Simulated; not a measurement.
# Hf: stress in a strained cell

Aim: deform Hf (zz strain of -1 %) and compute stress, forces and field gradients with LAPW, PAW and all-electron datasets made for the crystal.

Program: an electronic-structure code. Level of theory: DFT PBE, scalar-relativistic. These are calculated values, not measurements.

### 1 The starting structure

Symmetry: Im-3m, No. 229, cubic system. Conventional cell: a = 3.610 Å, b = 3.610 Å, c = 3.610 Å, α = 90.00°, β = 90.00°, γ = 90.00°. Hf (site symmetry m-3m) has 8 Hf at 3.13 Å as nearest neighbours.

Coordinates:

```
CELL_PARAMETERS angstrom
-1.80500 1.80500 1.80500
1.80500 -1.80500 1.80500
1.80500 1.80500 -1.80500
ATOMIC_POSITIONS crystal
Hf 0.00000 0.00000 0.00000
```

### 2 The deformed structure

Space group Im-3m before, I4/mmm after.

### 3 LAPW, all electrons

input.yaml

```yaml
crystal:
  lattice:
    - [-1.805, 1.805, 1.78695]
    - [1.805, -1.805, 1.78695]
    - [1.805, 1.805, -1.78695]
  atoms:
    - { symbol: Hf, position: [0.0, 0.0, 0.0] }
kpoints:
  mp_grid: { grid: [14, 14, 14] }
  band_path:
    path:
      - [0.0, 0.0, 0.0]
      - [0.0, 0.0, 0.5]
      - [-0.5, 0.5, 0.5]
      - [0.0, 0.0, 0.0]
      - [0.495025, 0.495025, -0.495025]
      - [-0.495025, 0.504975, 0.495025]
      - [-0.5, 0.5, 0.5]
      - [0.0, 0.0, 0.5]
      - [0.25, 0.25, 0.25]
    npoints: 5
scf:
  occupations: { method: fermi_dirac, width: 0.05 }
hamiltonian:
  xc: pbe
  pseudopotentials: { kind: all_electron, lapw: { basis_error: 0.0005 } }
output:
  forces: true
  stress: true
  eigenvalues: true
```

Run with:

```console
> dft run input.yaml --threads 1 --pin off --max-ram 3072MiB --backend cpu --events-out ev --progress --plain --runs-dir out
```

Output (excerpt; [...] marks lines left out):

```text
LAPW: plane waves up to 7.817 Å⁻¹, error target 5.0e-4 eV per atom; small_component_spin mean_spin; Hf in spheres of 1.558 Å, 36 of its electrons in bands, Dirac shells []
[...]
Pseudopotentials: kind: all_electron
Pseudopotential: Hf, LAPW, valence charge 36, Koelling and Harmon's equation, gaussian nucleus
Functional definition: PBE
[...]
Crystal: 1 atoms, lattice volume = 23.288 Å³
Basis set: ecut = 232.8401366982635 eV, 193 PW (Γ), exchange–correlation at level 2
Bands: 22, of which v1, the nominal top of the filled ones, is band 18 counted from 1 (17 counted from 0)
Symmetry: 16 space group operations
Space group: I4/mmm (ITA 139), of the structure as read, at distance tolerance 2.9e-5 Å
k-points: 244 of 2744
[...]
SCF iter   1: F=—  HF=-410250.166574 eV  |F-HF|=—  |Δ(HF+E_count)|=         —  Δρ=2.00e-2  dr2=8.45e-2  ethr=2.34e-4  ⟨swp⟩=2.8  Hψ=34073  notcnv=0
[...]
SCF iter   8: F=-410250.061087 eV  HF=-410250.061087 eV  |F-HF|=2.91e-10  |Δ(HF+E_count)|=   5.26e-8  Δρ=1.07e-5  dr2=1.54e-8  ethr=2.06e-9  ⟨swp⟩=2.0  Hψ=16199  notcnv=0
[...]
NSCF: frozen V_eff on 41 k-points
SCF converged after 8 iterations
Free energy (F): -410250.061087 eV
[...]
E sigma→0 (E₀):  -410250.052260 eV
Entropy (-TS):   -0.017655 eV (-17.655 meV/atom)
Fermi energy:    19.003434 eV
[...]
--- Forces (eV/Å), atoms counted from 1 ---
  atom   1  Hf    -0.00000000    -0.00000000     0.00000000
[...]
--- Stress (GPa, compression-positive) ---
       -3.827296       0.000000       0.000000
        0.000000      -3.827296       0.000000
        0.000000       0.000000      -4.455952
  P = ⅓ Tr σ = -4.0368 GPa (-40.368 kbar)
--- Band table (eV; the first three rows and the last of 244) ---
  k-point 0: bands = ["-182.0798", "-182.0796", "-182.0795", "-182.0795", "-182.0781", "-42.6507", "-10.9528", "-10.9528", "-10.9527", "7.3800", "7.3800", "7.3803", "7.4436", "7.4436", "7.4451", "7.4706", "12.1108", "20.4285", "20.5353", "20.5353", "23.0917", "23.2393"]
[...]
```

Run time: 24 s. Hardware: 1 thread of Arm Neoverse V2, shared host; peak memory 0.47 GiB.

This run gives: pressure -4.04 GPa; no gap.

### 4 PAW on the default files

input.yaml

```yaml
crystal:
  lattice:
    - [-1.805, 1.805, 1.78695]
    - [1.805, -1.805, 1.78695]
    - [1.805, 1.805, -1.78695]
  atoms:
    - { symbol: Hf, position: [0.0, 0.0, 0.0] }
kpoints:
  mp_grid: { grid: [14, 14, 14] }
scf:
  occupations: { method: fermi_dirac, width: 0.05 }
hamiltonian:
  xc: pbe
  pseudopotentials: { kind: paw }
output:
  forces: true
  stress: true
  eigenvalues: true
  efg: { contact_densities: true }
```

Run with:

```console
> dft run input.yaml --threads 1 --pin off --max-ram 3072MiB --backend cpu --events-out ev --progress --plain --runs-dir out
```

Output (excerpt; [...] marks lines left out):

```text
Hf: output.efg is read without spin–orbit coupling, which moves field gradients at and beside such atoms by some per cent and up to a factor of two; PAW files take it under magnetization.noncollinear and magnetization.spin_orbit
[...]
Pseudopotentials: kind: paw
Pseudopotential: Hf, paw, valence charge 26, recommended cutoff 420 eV (normal)
[... 1 set-up line as earlier in the session ...]
[...]
Crystal: 1 atoms, lattice volume = 23.288 Å³
Basis set: ecut = 420 eV, 457 PW (Γ), exchange–correlation on 48×48×48 points (8 copies of the dense FFT grid, shifted against one another)
Bands: 17, of which v1, the nominal top of the filled ones, is band 13 counted from 1 (12 counted from 0)
[... 2 set-up lines as earlier in the session ...]
k-points: 244 of 2744
[...]
SCF converged after 6 iterations
Free energy (F): -15721.177542 eV
[...]
E sigma→0 (E₀):  -15721.168713 eV
Entropy (-TS):   -0.017660 eV (-17.660 meV/atom)
Fermi energy:    18.700359 eV
[...]
--- Forces (eV/Å), atoms counted from 1 ---
  atom   1  Hf     0.00000000    -0.00000000     0.00000000
[...]
--- Stress (GPa, compression-positive) ---
       -3.840426       0.000000       0.000000
        0.000000      -3.840426       0.000000
        0.000000       0.000000      -4.471152
  P = ⅓ Tr σ = -4.0507 GPa (-40.507 kbar)
--- PAW observables at the nuclei: V_zz in 10²¹ V/m², potentials from the cell's mean, atoms counted from 1 ---
  atom   1  Hf V_zz =    -0.024663   η = 0.0000   by run symmetry: allowed
            electrostatic potential = -14182.527799 V   contact ρ = 7528666.391587 e/Å³
--- Band table (eV; the first three rows and the last of 244) ---
  k-point 0: bands = ["-42.9488", "-11.2542", "-11.2542", "-11.2542", "7.0833", "7.0833", "7.0836", "7.1471", "7.1471", "7.1486", "7.1738", "11.8079", "20.1259", "20.2327", "20.2327", "22.7898", "22.9375"]
[...]
```

Wall time 5.1 s (1 thread of Arm Neoverse V2, shared host); peak memory 0.41 GiB.

In short: pressure -4.05 GPa; no gap; Vzz Hf -0.02 (η = 0.00) (10²¹ V/m²).

### 5 All-electron PAW on datasets made for the crystal

Edit input.yaml of step 4 so:

```diff
@@ -13,3 +13,3 @@
   xc: pbe
-  pseudopotentials: { kind: paw }
+  pseudopotentials: { kind: all_electron, datasets: crystal }
 output:
```

Run with:

```console
> dft run input.yaml --threads 1 --pin off --max-ram 3072MiB --backend cpu --events-out ev --progress --plain --runs-dir out
```

Output (excerpt; [...] marks lines left out):

```text
[...]
band count auto-derived: 18 (N_el = 26.0; filled up to band 13; 17 by the electrons, moments and atoms)
Hf: output.efg is read without spin–orbit coupling, which moves field gradients at and beside such atoms by some per cent and up to a factor of two; PAW files take it under magnetization.noncollinear and magnetization.spin_orbit
[...]
[... 1 set-up line as earlier in the session ...]
Pseudopotential: Hf, paw, valence charge 26, recommended cutoff 400 eV (normal), Koelling and Harmon's equation, gaussian nucleus
[... 1 set-up line as earlier in the session ...]
[...]
Crystal: 1 atoms, lattice volume = 23.288 Å³
Basis set: ecut = 400 eV, 429 PW (Γ), exchange–correlation on 48×48×48 points (8 copies of the dense FFT grid, shifted against one another)
Bands: 18, of which v1, the nominal top of the filled ones, is band 13 counted from 1 (12 counted from 0)
[... 1 set-up line as earlier in the session ...]
[...]
Fermi energy:    19.003435 eV
[...]
  The terms above E_closure are by the made datasets' own strengths, without shells solved beside the bands.
--- Forces (eV/Å), atoms counted from 1 ---
  atom   1  Hf    -0.00000000     0.00000000    -0.00000000
[...]
--- Stress (GPa, compression-positive) ---
       -3.827685      -0.000000       0.000000
       -0.000000      -3.827685       0.000000
        0.000000       0.000000      -4.456526
  P = ⅓ Tr σ = -4.0373 GPa (-40.373 kbar)
--- PAW observables at the nuclei: V_zz in 10²¹ V/m², potentials from the cell's mean, atoms counted from 1 ---
  atom   1  Hf V_zz =    -0.028904   η = 0.0000   by run symmetry: allowed
            electrostatic potential = -14182.509141 V   contact ρ = 7525262.172471 e/Å³
--- Band table (eV; the first three rows and the last of 244) ---
  k-point 0: bands = ["-42.6507", "-10.9527", "-10.9527", "-10.9527", "7.3800", "7.3800", "7.3804", "7.4437", "7.4437", "7.4453", "7.4707", "12.1108", "20.4285", "20.5353", "20.5353", "23.0917"]
[...]
```

Run time: 17 s. Hardware: 1 thread of Arm Neoverse V2, shared host; peak memory 0.62 GiB.

In short: pressure -4.04 GPa; no gap; Vzz Hf -0.03 (η = 0.00) (10²¹ V/m²).

### 6 Side by side

Stress (GPa, compression positive):

| method | xx | yy | zz | yz | xz | xy |
| --- | --- | --- | --- | --- | --- | --- |
| LAPW | -3.83 | -3.83 | -4.46 | 0.00 | 0.00 | 0.00 |
| PAW | -3.84 | -3.84 | -4.47 | 0.00 | 0.00 | 0.00 |
| crystal datasets | -3.83 | -3.83 | -4.46 | 0.00 | 0.00 | 0.00 |

| method | pressure (GPa) | Vzz Hf (10²¹ V/m²) | SCF cycles, all passes |
| --- | --- | --- | --- |
| LAPW | -4.04 | – | 8 |
| PAW | -4.05 | -0.02 | 6 |
| crystal datasets | -4.04 | -0.03 | 9 |

### 7 Outcome

```
                                 quantity                                              value
                                 pressure  LAPW -4.04, PAW -4.05, crystal datasets -4.04 GPa
largest shear or deviatoric stress (LAPW)                                           0.42 GPa
```

In words: The largest part of the stress beyond the pressure is 0.42 GPa in size, in the zz component. No run of the undeformed cell stands beside it, so the pressure holds what the given cell had before the change. PAW: stress within 0.02 GPa of LAPW. Crystal datasets: stress within 0.01 GPa of LAPW. Spin-orbit coupling is left out, though the cell holds Hf; in elements this heavy it can shift bands and gaps by tenths of an eV.
